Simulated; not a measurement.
# CH3Cl3SeSi: single points with varied inputs

How do the results and run time of CH3Cl3SeSi respond when the settings are drawn wide?

Method: the settings change from run to run; program: unnamed code, Gaussian basis.

## Step 1: The relaxed structure

The geometry comes from an earlier relaxation with PBE0-D4 in a triple-zeta def2 set; it is a stationary point, not always the lowest conformer.

SMILES `C[Se][Si](Cl)(Cl)Cl`, 9 atoms, charge 0, spin multiplicity 1.

Atoms are counted from 1 here; the program's logs count them from 0.

Bond lengths: C1–Se2 1.959 Å, C1–H7 1.088 Å, C1–H8 1.088 Å, C1–H9 1.087 Å, Se2–Si3 2.236 Å, Si3–Cl4 2.040 Å, Si3–Cl5 2.031 Å, Si3–Cl6 2.040 Å. Angles: Se2–C1–H7 105.7°, Se2–C1–H8 110.0°, Se2–C1–H9 110.0°, H7–C1–H8 109.9°, H7–C1–H9 109.9°, H8–C1–H9 111.1°, C1–Se2–Si3 96.1°, Se2–Si3–Cl4 112.2°, Se2–Si3–Cl5 107.5°, Se2–Si3–Cl6 112.2°, Cl4–Si3–Cl5 109.3°, Cl4–Si3–Cl6 106.3°, Cl5–Si3–Cl6 109.3°.

As a file:

```
C    -0.0020   -1.2401    1.0862
Se    1.4566   -0.2470    0.2361
Si    0.1493    1.1030   -0.9763
Cl   -1.0556    0.0641   -2.2535
Cl    1.3631    2.3304   -2.0455
Cl   -1.0890    2.2282    0.1913
H     0.4778   -1.9645    1.7416
H    -0.5908   -1.7558    0.3313
H    -0.6212   -0.5645    1.6717
```

## Step 2: HF/STO-3G

Set apart from the defaults: charge +1, multiplicity 2, atoms shaken by 0.08 Å, finite nuclei, a point charge of 1.00 e beside it.

The input, in.yaml:

```yaml
crystal:
  periodic: [false, false, false]
  atoms:
    - {symbol: C, position_ang: [0.297330, -1.223653, 1.011048]}
    - {symbol: Se, position_ang: [1.334366, -0.289597, 0.302984]}
    - {symbol: Si, position_ang: [0.084730, 1.149726, -0.860921]}
    - {symbol: Cl, position_ang: [-1.050734, -0.091508, -2.469306]}
    - {symbol: Cl, position_ang: [1.348039, 2.243413, -1.982243]}
    - {symbol: Cl, position_ang: [-0.950572, 2.148023, 0.268600]}
    - {symbol: H, position_ang: [0.539510, -1.997109, 1.633970]}
    - {symbol: H, position_ang: [-0.776233, -1.889560, 0.384479]}
    - {symbol: H, position_ang: [-0.637780, -0.585422, 1.661554]}
basis:
  gaussian: {orbitals: STO-3G, nuclear_model: gaussian, point_charges: [{charge: 1.00, position_ang: [6.333, -0.450, -0.948]}]}
total_charge: 1
magnetization: {spin_polarized: true, initial_magnetization: 1}
hamiltonian: {xc: {name: HF}}
output: {forces: true}
```

Command:

```console
$ dft run in.yaml --threads 4 --pin off --events-out ev --progress --plain --max-ram 11315MiB
```

Output:

```text
Functional definition: HF
  name "HF"
  cite "Fock, Z. Phys. 61, 126 (1930) doi:10.1007/BF01340294"
  parent pbe
  exchange = exact_x
  correlation = 0
689 factors; integrals over basis functions are off by at most 3.1e-5 eV
mean field evaluation 1: about -110517.6324 eV, gradient 2.2e1 eV
mean field evaluation 2: about -110517.7071 eV, gradient 2.2e1 eV
mean field evaluation 4: about -110522.9937 eV, gradient 1.8e0 eV
mean field evaluation 8: about -110523.1147 eV, gradient 1.3e-1 eV
mean field -110523.11211019 eV, -4061.6494547935 hartree, gradient 1.4e-5 eV, S^2 0.804318; 0 other end points of the search recorded, 0 dependent functions left out
the calculation of the forces begins
reference -110523.11211019 eV, -4061.6494547935 hartree; 54, 53 occupied and 8, 9 virtual orbitals, 689 factors
Total energy: -110523.11211019 eV, -4061.6494547935 hartree
Atom 0 at     0.297330    -1.223653     1.011048 Å, force   -19.569930    -6.158769     5.547570 eV/Å
Atom 1 at     1.334366    -0.289597     0.302984 Å, force    11.140745     5.673550    -5.214651 eV/Å
Atom 2 at     0.084730     1.149726    -0.860921 Å, force     0.624471    -5.105048   -10.084755 eV/Å
Atom 3 at    -1.050734    -0.091508    -2.469306 Å, force     1.824622     1.828119     3.137514 eV/Å
Atom 4 at     1.348039     2.243413    -1.982243 Å, force     1.306853     0.807327    -0.640791 eV/Å
Atom 5 at    -0.950572     2.148023     0.268600 Å, force    -5.572939     4.923727     5.950525 eV/Å
Atom 6 at     0.539510    -1.997109     1.633970 Å, force     1.788636    -2.230168     2.100419 eV/Å
Atom 7 at    -0.776233    -1.889560     0.384479 Å, force     4.412418     2.593348     1.416464 eV/Å
Atom 8 at    -0.637780    -0.585422     1.661554 Å, force     3.691807    -2.323124    -2.128025 eV/Å
Dipole moment:    -0.081527    -0.965634     1.239671 e Å
```

It took 1.3 s on 4 threads of Intel Xeon Platinum 8259CL at 2.50GHz, shared host.

Largest force 21.253 eV/Å, ⟨S²⟩ 0.804.

## Step 3: wB97X/def2-SVPD

Options: the search for lower states set to off.

The input, in.yaml:

```yaml
crystal:
  periodic: [false, false, false]
  atoms:
    - {symbol: C, position_ang: [-0.001957, -1.240060, 1.086231]}
    - {symbol: Se, position_ang: [1.456615, -0.246988, 0.236144]}
    - {symbol: Si, position_ang: [0.149338, 1.103013, -0.976253]}
    - {symbol: Cl, position_ang: [-1.055613, 0.064062, -2.253481]}
    - {symbol: Cl, position_ang: [1.363132, 2.330368, -2.045516]}
    - {symbol: Cl, position_ang: [-1.088951, 2.228213, 0.191287]}
    - {symbol: H, position_ang: [0.477767, -1.964506, 1.741560]}
    - {symbol: H, position_ang: [-0.590766, -1.755810, 0.331270]}
    - {symbol: H, position_ang: [-0.621167, -0.564491, 1.671657]}
basis:
  gaussian: {orbitals: def2-SVPD}
hamiltonian: {xc: {name: wB97X}}
scf: {lower_state_search: off}
```

Launched as before.

Output, shortened:

```text
Functional definition: wB97X
  name "wB97X"
  cite "Chai & Head-Gordon, J. Chem. Phys. 128, 084106 (2008) doi:10.1063/1.2834918"
  cite "Becke, J. Chem. Phys. 107, 8554 (1997) doi:10.1063/1.475007"
[...]
  # The coefficients of nought are those of the uniform gas.
[...]
      + exact_x_lr(omega)
[...]
      + integral(e_c_pw_opposite_spin*poly(b97_u_opposite, 1, cos1, cos2, cos3, cos4))
[...]
1888 factors; their error is unknown
627 factors; integrals over basis functions are off by at most 2.5e-5 eV
[...]
mean field -111864.31214250 eV, -4110.9376468828 hartree, gradient 6.5e-6 eV, S^2 0.000000; 0 other end points of the search recorded, 0 dependent functions left out
reference -111864.31208845 eV, -4110.9376448965 hartree; 54, 54 occupied and 136, 136 virtual orbitals, 1888 factors
Total energy: -111864.31208845 eV, -4110.9376448965 hartree
Checks for a lower state left out: stability, starts, cluster_reference, orbital_swaps, neighbouring_geometries, increment
```

Run time: 5.5 s. Hardware: 4 threads of Intel Xeon Platinum 8259CL at 2.50GHz, shared host; peak memory 0.87 GiB.

## Step 4: wPBEh/6-31G*

Set apart from the defaults: atoms shaken by 0.03 Å, high accuracy.

The input, in.yaml:

```yaml
crystal:
  periodic: [false, false, false]
  atoms:
    - {symbol: C, position_ang: [0.003791, -1.222210, 1.073285]}
    - {symbol: Se, position_ang: [1.415196, -0.257854, 0.258057]}
    - {symbol: Si, position_ang: [0.181046, 1.115960, -1.006410]}
    - {symbol: Cl, position_ang: [-1.053355, 0.106946, -2.255305]}
    - {symbol: Cl, position_ang: [1.366963, 2.324343, -2.028986]}
    - {symbol: Cl, position_ang: [-1.080018, 2.246331, 0.185136]}
    - {symbol: H, position_ang: [0.446375, -1.925471, 1.740748]}
    - {symbol: H, position_ang: [-0.574782, -1.810769, 0.349156]}
    - {symbol: H, position_ang: [-0.603742, -0.533013, 1.678981]}
basis:
  gaussian: {orbitals: "6-31G*"}
hamiltonian: {xc: {name: wPBEh}}
accuracy: high
output: {forces: true}
```

Launched as before.

Output, shortened:

```text
Functional definition: wPBEh
  name "wPBEh"
  cite "Heyd, Scuseria & Ernzerhof, J. Chem. Phys. 118, 8207 (2003) doi:10.1063/1.1564060"
  cite "Krukau, Vydrov, Izmaylov & Scuseria, J. Chem. Phys. 125, 224106 (2006) doi:10.1063/1.2404663"
  cite "Heyd & Scuseria, J. Chem. Phys. 120, 7274 (2004) doi:10.1063/1.1668634"
  cite "Ernzerhof & Perdew, J. Chem. Phys. 109, 3313 (1998) doi:10.1063/1.476928"
  cite "Perdew, Burke & Ernzerhof, Phys. Rev. Lett. 77, 3865 (1996) doi:10.1103/PhysRevLett.77.3865"
  parent pbe
[...]
2712 factors; integrals over basis functions are off by at most 2.0e-8 eV
126 factors; integrals over basis functions are off by at most 8.7e-10 eV
[...]
mean field -111853.17067276 eV, -4110.5282054218 hartree, gradient 2.9e-8 eV, S^2 0.000000; 0 other end points of the search recorded, 0 dependent functions left out
[...]
reference -111853.17067596 eV, -4110.5282055393 hartree; 54, 54 occupied and 78, 78 virtual orbitals, 2712 factors
Total energy: -111853.17067596 eV, -4110.5282055393 hartree
Atom 0 at     0.003791    -1.222210     1.073285 Å, force    -1.478665    -0.048727     0.194877 eV/Å
Atom 1 at     1.415196    -0.257854     0.258057 Å, force     1.321985     0.479248    -0.582156 eV/Å
Atom 2 at     0.181046     1.115960    -1.006410 Å, force    -0.861305    -0.410936     1.230706 eV/Å
Atom 3 at    -1.053355     0.106946    -2.255305 Å, force    -0.326843    -0.330082    -0.474169 eV/Å
Atom 4 at     1.366963     2.324343    -2.028986 Å, force     0.883264     0.818790    -0.734037 eV/Å
Atom 5 at    -1.080018     2.246331     0.185136 Å, force     0.075921     0.015055    -0.058098 eV/Å
Atom 6 at     0.446375    -1.925471     1.740748 Å, force     0.595438    -0.579615     0.644136 eV/Å
Atom 7 at    -0.574782    -1.810769     0.349156 Å, force    -0.089168     0.393504     0.111583 eV/Å
Atom 8 at    -0.603742    -0.533013     1.678981 Å, force    -0.120628    -0.337238    -0.332842 eV/Å
Dipole moment:    -0.003540    -0.365178     0.251122 e Å
```

Wall time 12 s (4 threads of Intel Xeon Platinum 8259CL at 2.50GHz, shared host); peak memory 0.83 GiB.

Largest force 1.557 eV/Å, dipole 2.13 D.

## Step 5: wB97X-V/def2-SVP

This run has charge +1, multiplicity 2, high accuracy.

The input, in.yaml:

```yaml
crystal:
  periodic: [false, false, false]
  atoms:
    - {symbol: C, position_ang: [-0.001957, -1.240060, 1.086231]}
    - {symbol: Se, position_ang: [1.456615, -0.246988, 0.236144]}
    - {symbol: Si, position_ang: [0.149338, 1.103013, -0.976253]}
    - {symbol: Cl, position_ang: [-1.055613, 0.064062, -2.253481]}
    - {symbol: Cl, position_ang: [1.363132, 2.330368, -2.045516]}
    - {symbol: Cl, position_ang: [-1.088951, 2.228213, 0.191287]}
    - {symbol: H, position_ang: [0.477767, -1.964506, 1.741560]}
    - {symbol: H, position_ang: [-0.590766, -1.755810, 0.331270]}
    - {symbol: H, position_ang: [-0.621167, -0.564491, 1.671657]}
basis:
  gaussian: {orbitals: def2-SVP}
total_charge: 1
magnetization: {spin_polarized: true, initial_magnetization: 1}
hamiltonian: {xc: {name: wB97X-V}}
accuracy: high
output: {forces: true}
```

Same command.

Output, shortened:

```text
Functional definition: wB97X-V
  name "wB97X-V"
  cite "Mardirossian & Head-Gordon, Phys. Chem. Chem. Phys. 16, 9904 (2014) doi:10.1039/C3CP54374A"
  cite "Becke, J. Chem. Phys. 107, 8554 (1997) doi:10.1063/1.475007"
  cite "Vydrov & Van Voorhis, J. Chem. Phys. 133, 244103 (2010) doi:10.1063/1.3521275"
[...]
      + integral(e_c_pw_opposite_spin*poly(b97_u_opposite, cos0, cos1)) + vv10(b, c)
2713 factors; integrals over basis functions are off by at most 2.9e-8 eV
481 factors; integrals over basis functions are off by at most 1.9e-9 eV
[...]
mean field -111840.69333465 eV, -4110.0696717038 hartree, gradient 6.2e-8 eV, S^2 0.753010; 0 other end points of the search recorded, 0 dependent functions left out
[...]
reference -111840.69333451 eV, -4110.0696716986 hartree; 54, 53 occupied and 79, 80 virtual orbitals, 2713 factors
Total energy: -111840.69333451 eV, -4110.0696716986 hartree
Atom 0 at    -0.001957    -1.240060     1.086231 Å, force     0.847056    -0.071873     0.086608 eV/Å
Atom 1 at     1.456615    -0.246988     0.236144 Å, force     0.231496    -1.173760     1.038364 eV/Å
Atom 2 at     0.149338     1.103013    -0.976253 Å, force    -1.892277     2.274387    -2.038196 eV/Å
Atom 3 at    -1.055613     0.064062    -2.253481 Å, force     0.556064    -0.245102     0.479114 eV/Å
Atom 4 at     1.363132     2.330368    -2.045516 Å, force     0.044171    -0.441338     0.390066 eV/Å
Atom 5 at    -1.088951     2.228213     0.191287 Å, force     0.559483    -0.498949     0.194727 eV/Å
Atom 6 at     0.477767    -1.964506     1.741560 Å, force     0.178656    -0.266325     0.237090 eV/Å
Atom 7 at    -0.590766    -1.755810     0.331270 Å, force    -0.253733    -0.088159    -0.529436 eV/Å
Atom 8 at    -0.621167    -0.564491     1.671657 Å, force    -0.270916     0.511120     0.141663 eV/Å
Dipole moment:     0.282588    -0.901912     0.799898 e Å
```

Wall time 55 s (4 threads of Intel Xeon Platinum 8259CL at 2.50GHz, shared host); peak memory 1.9 GiB.

Largest force 3.593 eV/Å, ⟨S²⟩ 0.753.

(Continued in part 2 of 2.)
